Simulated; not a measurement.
# K2RhF6: one candidate structure

Aim: relax K2RhF6 from this start, structure listed in a database for this formula (P-3m1, No. 164), and see where it ends.

Program: an electronic-structure code. Level of theory: DFT PBE, scalar-relativistic, plane waves, PAW. These are calculated values, not measurements.

## 1. The starting structure

The structure is trigonal, space group P-3m1 (No. 164). The conventional cell has a = 5.695 Å, b = 5.695 Å, c = 4.607 Å, α = 90.00°, β = 90.00°, γ = 120.00°. K (site symmetry 3m) is surrounded by 12 F at 2.79 to 2.92 Å. Around Rh (site symmetry -3m) lie 6 F at 1.92 Å. 

Coordinates:

```
K Rh F
1.0
     5.69526    0.00000    0.00000
    -2.84763    4.93224    0.00000
     0.00000    0.00000    4.60703
K Rh F
2 1 6
Direct
  0.33333 0.66667 0.71204
  0.66667 0.33333 0.28796
  0.00000 0.00000 0.00000
  0.83711 0.16289 0.77051
  0.83711 0.67422 0.77051
  0.32578 0.16289 0.77051
  0.16289 0.83711 0.22949
  0.16289 0.32578 0.22949
  0.67422 0.83711 0.22949
```

## 2. A first look at the start

Contents of input.yaml:

```yaml
crystal:
  lattice:
    - [5.6952615449, 0.0, 0.0]
    - [-2.8476307724, 4.9322411791, 0.0]
    - [0.0, 0.0, 4.60702711]
  atoms:
    - { symbol: K, position: [0.33333333, 0.66666667, 0.7120381] }
    - { symbol: K, position: [0.66666667, 0.33333333, 0.2879619] }
    - { symbol: Rh, position: [0.0, 0.0, 0.0], spin: 1.0 }
    - { symbol: F, position: [0.83711166, 0.16288834, 0.77050626] }
    - { symbol: F, position: [0.83711166, 0.67422332, 0.77050626] }
    - { symbol: F, position: [0.32577668, 0.16288834, 0.77050626] }
    - { symbol: F, position: [0.16288834, 0.83711166, 0.22949374] }
    - { symbol: F, position: [0.16288834, 0.32577668, 0.22949374] }
    - { symbol: F, position: [0.67422332, 0.83711166, 0.22949374] }
basis:
  ecutwfc: 420
kpoints:
  mp_grid: { grid: [6, 6, 4] }
hamiltonian:
  xc: pbe
scf:
  occupations: { method: gaussian, width: 0.1 }
  lower_state_search: "off"
output:
  forces: true
  stress: true
  eigenvalues: true
  populations: true
magnetization:
  spin_polarized: true
```

The run is started by

```sh
> dft run input.yaml --threads 1 --pin off --max-ram 2560MiB --backend cpu --events-out ev --progress --plain --runs-dir out
```

What it wrote, shortened:

```text
[...]
SCF converged after 17 iterations
Magnetization: 1.0000 μB (39.0000 up, 38.0000 down)
Absolute magnetization: 1.0320 μB (∫|ρ↑−ρ↓|, with the PAW one-centre terms)
Spin contamination: 0.0009 ħ² per cell (⟨S²⟩ above its minimum at these occupations)
[...]
Free energy (F): -14331.900076 eV
[...]
E sigma→0 (E₀):  -14331.876717 eV
Entropy (-TS):   -0.046718 eV (-5.191 meV/atom)
Fermi energy:    4.625902 eV
[...]
--- Forces (eV/Å), atoms counted from 1 ---
  atom   1  K      0.00000000     0.00000000     0.01340605
  atom   2  K     -0.00000000    -0.00000000    -0.01340605
  atom   3  Rh     0.00000000     0.00000000     0.00000000
  atom   4  F     -0.13102817     0.07564915    -0.10354353
  atom   5  F     -0.00000000    -0.15129829    -0.10354353
  atom   6  F      0.13102817     0.07564915    -0.10354353
  atom   7  F      0.13102817    -0.07564915     0.10354353
  atom   8  F      0.00000000     0.15129829     0.10354353
[...]
--- Stress (GPa, compression-positive) ---
        3.694097       0.000000      -0.000000
        0.000000       3.694097      -0.000000
       -0.000000      -0.000000       3.538191
  P = ⅓ Tr σ = 3.6421 GPa (36.421 kbar)
--- Band table (eV; the first three rows and the last of 48) ---
[...]
--- Löwdin populations: 9 sites ---
  site symbol       q [e]    m [muB]
     0      K      8.1695     0.0001
     1      K      8.1695     0.0001
     2     Rh     15.3456     0.6433
     3      F      7.5080     0.0580
     4      F      7.5080     0.0580
     5      F      7.5080     0.0580
     6      F      7.5080     0.0580
     7      F      7.5080     0.0580
     8      F      7.5080     0.0580
  spilling = 0.003475 (of n_electrons = 77.000000)
```

Run time: 58 s. Hardware: 1 thread of Arm Neoverse N1, shared host; peak memory 0.51 GiB.

Per atom:

| atom | moment in the atom's sphere (μB) | Löwdin electrons |
| --- | --- | --- |
| K1 | 0.00 | 8.17 |
| K2 | 0.00 | 8.17 |
| Rh3 | 0.53 | 15.35 |
| F4 | 0.05 | 7.51 |
| F5 | 0.05 | 7.51 |
| F6 | 0.05 | 7.51 |
| F7 | 0.05 | 7.51 |
| F8 | 0.05 | 7.51 |
| F9 | 0.05 | 7.51 |

The Löwdin counts miss 0.27 of the 77 electrons, which the atomic orbitals do not span, so they are no charges.

The probe gives pressure 3.6 GPa, largest force 0.18 eV/Å, gap on this mesh none (metal). By this gap the next run takes a mesh of 12×12×8.

## 3. The relaxation

input.yaml: that of step 2 with these lines changed.

```diff
@@ -8,3 +8,3 @@
     - { symbol: K, position: [0.66666667, 0.33333333, 0.2879619] }
-    - { symbol: Rh, position: [0.0, 0.0, 0.0], spin: 1.0 }
+    - { symbol: Rh, position: [0.0, 0.0, 0.0], spin: 0.58 }
     - { symbol: F, position: [0.83711166, 0.16288834, 0.77050626] }
@@ -18,3 +18,3 @@
 kpoints:
-  mp_grid: { grid: [6, 6, 4] }
+  mp_grid: { grid: [12, 12, 8] }
 hamiltonian:
@@ -23,3 +23,2 @@
   occupations: { method: gaussian, width: 0.1 }
-  lower_state_search: "off"
 output:
@@ -31 +30,6 @@
   spin_polarized: true
+relax:
+  adjacent_minimum: "off"
+  f_tol: 0.01
+  max_steps: 80
+  cell: { stress_tol: 0.05 }
```

The run is started by

```sh
> dft run input.yaml --threads 1 --pin off --max-ram 2560MiB --backend cpu --events-out ev --progress --plain --runs-dir out
```

What it wrote:

```text
Warning: RAYON_NUM_THREADS=1 ignored (pool sized by the plan → 1); use --threads N
Engine: dft, aarch64-unknown-linux-gnu
Pseudopotentials: kind: paw
Pseudopotential: K, paw, valence charge 9, recommended cutoff 420 eV (normal), K.paw
Pseudopotential: Rh, paw, valence charge 17, recommended cutoff 420 eV (normal), Rh.paw
Pseudopotential: F, paw, valence charge 7, recommended cutoff 420 eV (normal), F.paw
Functional definition: PBE
  parameter kappa = 0.804
  parameter beta = 0.06672455060314922
  exchange = pbe_x(kappa = kappa, mu = beta*pi^2/3)
  correlation = pbe_c(beta = beta)
Crystal: 9 atoms, lattice volume = 129.413 Å³
Basis set: ecut = 420 eV, 2559 PW (Γ), exchange–correlation on 80×80×64 points (8 copies of the dense FFT grid, shifted against one another)
Bands: 48, of which v1, the nominal top of the filled ones, is band 39 counted from 1 (38 counted from 0)
Symmetry: 12 space group operations
Space group: P-3m1 (ITA 164), of the structure as read, at distance tolerance 5.1e-5 Å
Magnetic group: BNS 164.85 (UNI 1315), of the structure as read, at distance tolerance 5.1e-5 Å
k-points: 131 of 1152
Non-local potential: K, projectors of the file, l = 0: 3, l = 1: 2, l = 2: 2
Non-local potential: Rh, projectors of the file, l = 0: 3, l = 1: 2, l = 2: 2, l = 3: 1
Non-local potential: F, projectors of the file, l = 0: 2, l = 1: 2, l = 2: 1
PAW form: soft (Blöchl's): semilocal exchange-correlation on the pseudo side does not see the compensation charge
PAW one-centre angular grid: K, 110 points (default); XC on 64 Gauss nodes
PAW one-centre angular grid: Rh, 590 points (default); XC on 64 Gauss nodes
PAW one-centre angular grid: F, 110 points (default); XC on 64 Gauss nodes
Initial density: superposition of atomic densities (chi_scale 0.1, normalization cell, long waves kept (reshape's long-wave potential 0.02 eV rms))
Starting moments: Σ|m| = 0.58 μB on 1 of 9 sites
Initial wavefunctions: pseudopotential atomic-orbital guess
Functional: x = pbe(κ = 0.804, μ = 0.2195149727645171), c = pbe(β = 0.06672455060314922)
SCF iter   1: F=—  HF=-14338.058551 eV  |F-HF|=—  |Δ(HF+E_count)|=         —  Δρ=6.91e-2 (↑6.79e-2 ↓6.91e-2)  dr2=1.85e1  dr2_m=7.87e-2  M=0.912 μB ∫|m|=0.922 μB  β_m=0.30  ethr=3.10e-3  ⟨swp⟩=7.2  Hψ=51925  notcnv=0  defer=126
Mixer restart at iter 1: flushing history
preconditioner: auto → Kerker (q_TF=auto, 2.502 Å⁻¹)  [metal: Δε(μ)=0.001 eV  Ē_g=13.977 eV  σ=0.100 eV  W_gap=0.01  n_scr=26 (ndim 8)  ℏωp=26.3 eV  f_vac=0.007  D(μ)=6.82/eV (n_scr^D=70)]
spin=Collinear: Kerker preconditioning applied to the charge; magnetization (m = ρ↑ − ρ↓) channel mixes plain (no charge-response kernel on spin).
SCF iter   2: F=—  HF=-14334.322272 eV  |F-HF|=—  |Δ(HF+E_count)|=    3.74e0  Δρ=3.84e-2 (↑3.84e-2 ↓3.50e-2)  dr2=6.47e0  dr2_m=6.50e-2  M=0.972 μB ∫|m|=0.980 μB  β_m=0.43  ethr=3.10e-3  ⟨swp⟩=3.0  Hψ=28025  notcnv=0  defer=548
SCF iter   3: F=—  HF=-14332.910302 eV  |F-HF|=—  |Δ(HF+E_count)|=    1.41e0  Δρ=1.80e-2 (↑1.80e-2 ↓1.64e-2)  dr2=2.51e0  dr2_m=2.21e-2  M=1.000 μB ∫|m|=1.016 μB  β_m=0.72  ethr=3.10e-3  ⟨swp⟩=3.3  Hψ=26985  notcnv=0  defer=526
SCF iter   4: F=—  HF=-14331.962970 eV  |F-HF|=—  |Δ(HF+E_count)|=   9.47e-1  Δρ=6.00e-3 (↑6.00e-3 ↓5.53e-3)  dr2=3.48e-1  dr2_m=8.14e-4  M=1.000 μB ∫|m|=1.034 μB  β_m=0.86  ethr=3.10e-3  ⟨swp⟩=5.6  Hψ=27420  notcnv=0  defer=530
SCF iter   5: F=—  HF=-14331.899946 eV  |F-HF|=—  |Δ(HF+E_count)|=   6.30e-2  Δρ=4.22e-3 (↑2.86e-3 ↓4.22e-3)  dr2=7.08e-2  dr2_m=2.46e-3  M=1.000 μB ∫|m|=1.035 μB  β_m=0.93  ethr=4.52e-4  ⟨swp⟩=4.4  Hψ=27711  notcnv=0  defer=584
SCF iter   6: F=—  HF=-14331.897710 eV  |F-HF|=—  |Δ(HF+E_count)|=         —  Δρ=1.76e-3 (↑8.52e-4 ↓1.76e-3)  dr2=6.68e-3  dr2_m=8.96e-4  M=1.000 μB ∫|m|=1.033 μB  β_m=0.93  ethr=9.19e-5  ⟨swp⟩=2.0  Hψ=19630  notcnv=0  defer=584
Mixer restart at iter 6: flushing history
SCF iter   7: F=—  HF=-14331.899400 eV  |F-HF|=—  |Δ(HF+E_count)|=   1.69e-3  Δρ=1.12e-3 (↑4.63e-4 ↓1.12e-3)  dr2=3.07e-3  dr2_m=3.40e-4  M=1.000 μB ∫|m|=1.032 μB  β_m=0.79  ethr=8.67e-6  ⟨swp⟩=1.5  Hψ=16120  notcnv=0  defer=584
SCF iter   8: F=—  HF=-14331.900364 eV  |F-HF|=—  |Δ(HF+E_count)|=   9.64e-4  Δρ=6.66e-4 (↑3.44e-4 ↓6.66e-4)  dr2=8.98e-4  dr2_m=9.95e-5  M=1.000 μB ∫|m|=1.032 μB  β_m=0.91  ethr=3.99e-6  ⟨swp⟩=2.0  Hψ=20010  notcnv=0  defer=586
SCF iter   9: F=—  HF=-14331.900446 eV  |F-HF|=—  |Δ(HF+E_count)|=   8.23e-5  Δρ=2.05e-4 (↑1.64e-4 ↓2.05e-4)  dr2=1.38e-4  dr2_m=4.95e-6  M=1.000 μB ∫|m|=1.031 μB  β_m=0.91  ethr=1.17e-6  ⟨swp⟩=2.0  Hψ=22499  notcnv=0  defer=586
SCF iter  10: F=—  HF=-14331.900428 eV  |F-HF|=—  |Δ(HF+E_count)|=   1.82e-5  Δρ=6.32e-5 (↑4.75e-5 ↓6.32e-5)  dr2=1.26e-5  dr2_m=3.56e-7  M=1.000 μB ∫|m|=1.031 μB  β_m=0.95  ethr=1.79e-7  ⟨swp⟩=2.0  Hψ=20339  notcnv=0  defer=586
SCF iter  11: F=—  HF=-14331.900542 eV  |F-HF|=—  |Δ(HF+E_count)|=   1.14e-4  Δρ=1.38e-5 (↑1.30e-5 ↓1.38e-5)  dr2=1.16e-6  dr2_m=1.17e-8  M=1.000 μB ∫|m|=1.031 μB  β_m=0.98  ethr=1.64e-8  ⟨swp⟩=2.0  Hψ=17755  notcnv=0  defer=586
SCF iter  12: F=—  HF=-14331.900543 eV  |F-HF|=—  |Δ(HF+E_count)|=   5.09e-7  Δρ=5.81e-6 (↑4.73e-6 ↓5.81e-6)  dr2=2.60e-7  dr2_m=1.97e-9  M=1.000 μB ∫|m|=1.031 μB  β_m=0.99  ethr=1.51e-9  ⟨swp⟩=2.0  Hψ=22568  notcnv=0  defer=586
SCF iter  13: F=—  HF=-14331.900543 eV  |F-HF|=—  |Δ(HF+E_count)|=   4.77e-8  Δρ=2.30e-6 (↑1.71e-6 ↓2.30e-6)  dr2=2.60e-8  dr2_m=8.03e-10  M=1.000 μB ∫|m|=1.031 μB  β_m=0.99  ethr=3.38e-10  ⟨swp⟩=2.0  Hψ=19997  notcnv=0  defer=586
SCF iter  14: F=—  HF=-14331.900543 eV  |F-HF|=—  |Δ(HF+E_count)|=   8.73e-9  Δρ=2.82e-6 (↑7.29e-7 ↓2.82e-6)  dr2=7.57e-9  dr2_m=2.07e-9  M=1.000 μB ∫|m|=1.031 μB  β_m=1.00  ethr=3.38e-11  ⟨swp⟩=11.7  Hψ=61643  notcnv=0
SCF iter  15: F=-14331.900543 eV  HF=-14331.900543 eV  |F-HF|=7.60e-10  |Δ(HF+E_count)|=  1.07e-10  Δρ=5.98e-7 (↑4.42e-7 ↓5.98e-7)  dr2=2.28e-9  dr2_m=3.36e-11  M=1.000 μB ∫|m|=1.031 μB  ethr=9.83e-12  ⟨swp⟩=3.0  Hψ=33585  notcnv=0
SCF 1 converged in 15 iterations: F = -14331.900543 eV  dr2 = 2.28e-9
relax step   1: F+E_penalty+E_count = -14331.90054272 eV  Δ(F+E_penalty+E_count) = +0.000e0 eV  max|allowed force component| = 1.510e-1 eV/Å  Δτ_max = 0.0000 Å  P = +3.641 GPa  Ω = 129.413 Å³  (15 SCF iters, dr2 threshold 1.00e-7 eV, accepted)
[... from here on, the SCF cycles and remarks between the steps are left out ...]
relax step   2: F+E_penalty+E_count = -14331.89943485 eV  Δ(F+E_penalty+E_count) = +1.108e-3 eV  max|allowed force component| = 1.546e-1 eV/Å  Δτ_max = 0.0575 Å  P = -0.766 GPa  Ω = 143.460 Å³  energy of the carried Pulay correction = -4.692e-2 eV  (12 SCF iters, dr2 threshold 9.00e-7 eV, accepted)
relax step   3: F+E_penalty+E_count = -14331.95032457 eV  Δ(F+E_penalty+E_count) = -5.089e-2 eV  max|allowed force component| = 4.536e-2 eV/Å  Δτ_max = 0.0332 Å  P = +0.185 GPa  Ω = 138.229 Å³  energy of the carried Pulay correction = -3.002e-2 eV  (10 SCF iters, dr2 threshold 9.00e-7 eV, accepted)
relax step   4: F+E_penalty+E_count = -14331.95168991 eV  Δ(F+E_penalty+E_count) = -1.365e-3 eV  max|allowed force component| = 1.442e-2 eV/Å  Δτ_max = 0.0077 Å  P = +0.055 GPa  Ω = 138.065 Å³  energy of the carried Pulay correction = -2.948e-2 eV  (9 SCF iters, dr2 threshold 1.87e-7 eV, accepted)
relax step   5: F+E_penalty+E_count = -14331.95157347 eV  Δ(F+E_penalty+E_count) = +1.164e-4 eV  max|allowed force component| = 6.246e-3 eV/Å  Δτ_max = 0.0066 Å  P = -0.012 GPa  Ω = 138.147 Å³  energy of the carried Pulay correction = -2.975e-2 eV  (9 SCF iters, dr2 threshold 1.64e-8 eV, accepted)
relax step   6: F+E_penalty+E_count = -14331.99807941 eV  Δ(F+E_penalty+E_count) = -4.651e-2 eV  max|allowed force component| = 6.807e-3 eV/Å  Δτ_max = 0.0000 Å  P = +0.640 GPa  Ω = 138.147 Å³  stress off target by 7.11e-1 GPa  SCF on the basis re-selected at this cell (its energy is not comparable with the rows above)  (10 SCF iters)
relax step   7: F+E_penalty+E_count = -14331.99634147 eV  Δ(F+E_penalty+E_count) = +1.738e-3 eV  max|allowed force component| = 1.315e-2 eV/Å  Δτ_max = 0.0091 Å  P = +0.156 GPa  Ω = 140.379 Å³  energy of the carried Pulay correction = -7.986e-3 eV  (9 SCF iters, dr2 threshold 9.00e-7 eV, accepted)
relax step   8: F+E_penalty+E_count = -14331.99304204 eV  Δ(F+E_penalty+E_count) = +3.299e-3 eV  max|allowed force component| = 4.194e-3 eV/Å  Δτ_max = 0.0045 Å  P = -0.009 GPa  Ω = 141.425 Å³  energy of the carried Pulay correction = -1.208e-2 eV  (10 SCF iters, dr2 threshold 1.17e-7 eV, accepted)
relax step   9: F+E_penalty+E_count = -14332.00580905 eV  Δ(F+E_penalty+E_count) = -1.277e-2 eV  max|allowed force component| = 3.992e-3 eV/Å  Δτ_max = 0.0000 Å  P = +0.059 GPa  Ω = 141.425 Å³  stress off target by 1.29e-1 GPa  SCF on the basis re-selected at this cell (its energy is not comparable with the rows above)  (9 SCF iters)
relax step  10: F+E_penalty+E_count = -14332.00449233 eV  Δ(F+E_penalty+E_count) = +1.317e-3 eV  max|allowed force component| = 1.773e-3 eV/Å  Δτ_max = 0.0022 Å  P = -0.000 GPa  Ω = 141.873 Å³  energy of the carried Pulay correction = -1.515e-3 eV  (8 SCF iters, dr2 threshold 4.19e-8 eV, accepted)
relax step  11: F+E_penalty+E_count = -14332.00605189 eV  Δ(F+E_penalty+E_count) = -1.560e-3 eV  max|allowed force component| = 1.751e-3 eV/Å  Δτ_max = 0.0000 Å  P = +0.006 GPa  Ω = 141.873 Å³  stress off target by 4.68e-2 GPa  SCF on the basis re-selected at this cell (its energy is not comparable with the rows above)  (6 SCF iters)
basis re-selected at this cell: Δ(F+E_penalty+E_count) = -1.560e-3 eV, ΔP = +0.006 GPa vs the last step (what re-selecting the basis moved, of the pressure what is left beyond the Pulay correction that the steps carried, after the strain that the cell walked since its last selection, with what the two solves' SCF thresholds leave and, on support functions, any second-order correction that the steps lacked; it is no measure of the basis error at this ecutwfc). The dense FFT grid was sized anew with the basis: this SCF ran on 40×40×36 points, the steps before it on 40×40×32, so part of this shift can come from that change (see relax.cell in the input reference). This SCF's stress stands 4.68e-2 GPa from its target on what of the cell is left free (relax.cell.stress_tol is 5.00e-2 GPa) and its largest allowed force component is 1.75e-3 eV/Å (relax.f_tol is 1.00e-2 eV/Å): within both
SCF converged after 6 iterations
Magnetization: 1.0000 μB (39.0000 up, 38.0000 down)
Absolute magnetization: 1.0338 μB (∫|ρ↑−ρ↓|, with the PAW one-centre terms)
Spin contamination: 0.0010 ħ² per cell (⟨S²⟩ above its minimum at these occupations)
Per-site moments (μB) at R_I (Å): [(9.451268610358376e-5, 1.2109139409428222), (9.451268610357874e-5, 1.2109139409428222), (0.5390538731393084, 0.7999736341699304), (0.04857667435909738, 0.7999736341699305), (0.04857667435909735, 0.7999736341699314), (0.04857667435909732, 0.799973634169931), (0.048576674359097356, 0.7999736341699308), (0.04857667435909735, 0.7999736341699304), (0.04857667435909736, 0.7999736341699314)]
Free energy (F): -14332.006052 eV
Harris-Foulkes:  -14332.006052 eV  (|F-HF|=5.46e-12)
Internal energy: -14331.954242 eV  (E = F + TS)
E sigma→0 (E₀):  -14331.980147 eV
Entropy (-TS):   -0.051810 eV (-5.757 meV/atom)
Fermi energy:    3.696294 eV
--- Per-component energies (eV) ---
  E_band       = -807.440144
  E_kinetic    = 2309.700436
  E_local      = -8170.817282  (includes V_loc(G=0)·N_el)
  E_nonlocal   = 818.477456
  E_hartree    = 3086.364288
  E_xc         = -968.006249
  E_vxc        = -1217.721085  (∫ρ·V_xc dr)
  E_paw        = -6350.191371  (= ΣΔE_a)
  E_vpaw       = -719.821428  (= ΣTr[D̂ρ^β])
  E_aug_tail   = 0.013043  (compensation charges beyond the density's cutoff)
  E_ewald      = -5057.494562
  E_smearing   = -0.051810  (= −TS)
  E_closure    = 0.000000  (closes the sum)
  Σ components = -14332.006052   (vs F -14332.006052, Δ=0.00e0)
--- Forces (eV/Å), atoms counted from 1 ---
  atom   1  K      0.00000000     0.00000000     0.00024593
  atom   2  K     -0.00000000    -0.00000000    -0.00024593
  atom   3  Rh     0.00000000     0.00000000     0.00000000
  atom   4  F      0.00151675    -0.00087569    -0.00156874
  atom   5  F      0.00000000     0.00175139    -0.00156874
  atom   6  F     -0.00151675    -0.00087569    -0.00156874
  atom   7  F     -0.00151675     0.00087569     0.00156874
  atom   8  F     -0.00000000    -0.00175139     0.00156874
  atom   9  F      0.00151675     0.00087569     0.00156874
  max |Σ_I F_I| component: 3.25e-18 eV/Å
--- Stress (GPa, compression-positive) ---
       -0.014405       0.000000      -0.000000
        0.000000      -0.014405      -0.000000
       -0.000000      -0.000000       0.046767
  P = ⅓ Tr σ = 0.0060 GPa (0.060 kbar)
--- Band table (eV; the first three rows and the last of 262) ---
  k-point 0 ↑: bands = ["-76.0578", "-43.9392", "-43.8979", "-43.8979", "-24.1355", "-24.1015", "-18.6902", "-18.2967", "-18.2967", "-18.1792", "-18.1792", "-18.1212", "-7.7078", "-7.7078", "-7.6677", "-7.5710", "-7.5710", "-7.5534", "-2.2315", "-2.2315", "-1.6805", "-1.5021", "-1.2948", "-1.2948", "-0.5208", "-0.3180", "-0.3180", "0.6036", "0.6036", "0.7523", "0.9618", "0.9618", "1.0965", "1.2697", "1.2697", "1.3712", "2.9509", "3.1931", "3.1931", "6.1892", "6.1892", "9.0131", "12.5251", "12.8293", "12.8293", "12.9781", "12.9781", "13.2430"]
[... 3 lines left out ...]
--- Relaxed structure (8 steps of the walk, 8 accepted, 3 SCFs on fresh bases) ---
  F+E_penalty+E_count = -14332.00605189 eV   max|allowed force component| = 1.751e-3 eV/Å   (the final SCF, on the basis selected at the relaxed cell)
  cell:  # Å, volume = 141.8732 Å³
    - [5.847119504153193, -2.963734748913754e-11, 3.466156518310805e-17]
    - [-2.92355975205093, 5.063754029574955, -1.733078259149226e-17]
    - [2.8038531543170955e-17, -8.441679374906949e-29, 4.7916592283888]
  atoms:
    - { symbol: K, position: [0.3333333333333333, 0.6666666666666665, 0.7139101145617633] }
    - { symbol: K, position: [0.6666666666666665, 0.33333333333333326, 0.28608988543823644] }
    - { symbol: Rh, position: [3.7413473477339586e-19, -6.502989838405798e-20, -3.3175925807270234e-19] }
    - { symbol: F, position: [0.840316068471661, 0.15968393152833915, 0.7766208004672922] }
    - { symbol: F, position: [0.8403160684716607, 0.6806321369433215, 0.7766208004672922] }
    - { symbol: F, position: [0.31936786305667836, 0.15968393152833912, 0.7766208004672922] }
    - { symbol: F, position: [0.1596839315283392, 0.8403160684716608, 0.2233791995327075] }
    - { symbol: F, position: [0.1596839315283391, 0.3193678630566782, 0.2233791995327075] }
    - { symbol: F, position: [0.6806321369433213, 0.8403160684716605, 0.2233791995327075] }
--- Löwdin populations: 9 sites ---
  site symbol       q [e]    m [muB]
     0      K      8.1649     0.0001
     1      K      8.1649     0.0001
     2     Rh     15.3422     0.6495
     3      F      7.5107     0.0568
     4      F      7.5107     0.0568
     5      F      7.5107     0.0568
     6      F      7.5107     0.0568
     7      F      7.5107     0.0568
     8      F      7.5107     0.0568
  spilling = 0.003429 (of n_electrons = 77.000000)
```

It took 42 min on 1 thread of Arm Neoverse N1, shared host; peak memory 1.2 GiB.

Relaxation path:

| step | energy from step 1 (eV/cell) | largest force component (eV/Å) | pressure (GPa) | volume (Å³) |
| --- | --- | --- | --- | --- |
| 1 | 0.0000 | 0.1510 | 3.64 | 129.41 |
| 2 | 0.0011 | 0.1546 | -0.77 | 143.46 |
| 3 | -0.0498 | 0.0454 | 0.19 | 138.23 |
| 4 | -0.0511 | 0.0144 | 0.06 | 138.07 |
| 5 | -0.0510 | 0.0062 | -0.01 | 138.15 |
| 6 | -0.0975 | 0.0068 | 0.64 | 138.15 |
| 7 | -0.0958 | 0.0132 | 0.16 | 140.38 |
| 8 | -0.0925 | 0.0042 | -0.01 | 141.43 |
| 9 | -0.1053 | 0.0040 | 0.06 | 141.43 |
| 10 | -0.1039 | 0.0018 | 0.00 | 141.87 |
| 11 | -0.1055 | 0.0018 | 0.01 | 141.87 |

Step 1 is the start. Steps 6, 9, 11 each repeat the geometry before them on a plane-wave basis chosen anew, so the energy can jump there without any move. The walk judges its steps with a correction for the finite basis (Pulay term) that this column leaves out, so accepted steps can climb here and lower ones be refused.

|  | before | after | change |
| --- | --- | --- | --- |
| a (Å) | 5.695 | 5.847 | +2.7 % |
| b (Å) | 5.695 | 5.847 | +2.7 % |
| c (Å) | 4.607 | 4.792 | +4.0 % |
| volume (Å³/atom) | 14.38 | 15.76 | +9.6 % |
| shortest distance (Å) | 1.923 | 1.939 | +0.8 % |
| space group (0.01 Å) | P-3m1 | P-3m1 | same |

Forces and stress were held to the start's 12 operations: a distortion of lower symmetry was not tested.

Site by site:

| atom | moment in the atom's sphere (μB) | Löwdin electrons |
| --- | --- | --- |
| K1 | 0.00 | 8.16 |
| K2 | 0.00 | 8.16 |
| Rh3 | 0.54 | 15.34 |
| F4 | 0.05 | 7.51 |
| F5 | 0.05 | 7.51 |
| F6 | 0.05 | 7.51 |
| F7 | 0.05 | 7.51 |
| F8 | 0.05 | 7.51 |
| F9 | 0.05 | 7.51 |

The Löwdin counts miss 0.26 of the 77 electrons, which the atomic orbitals do not span, so they are no charges.

(Continued in part 2 of 2.)
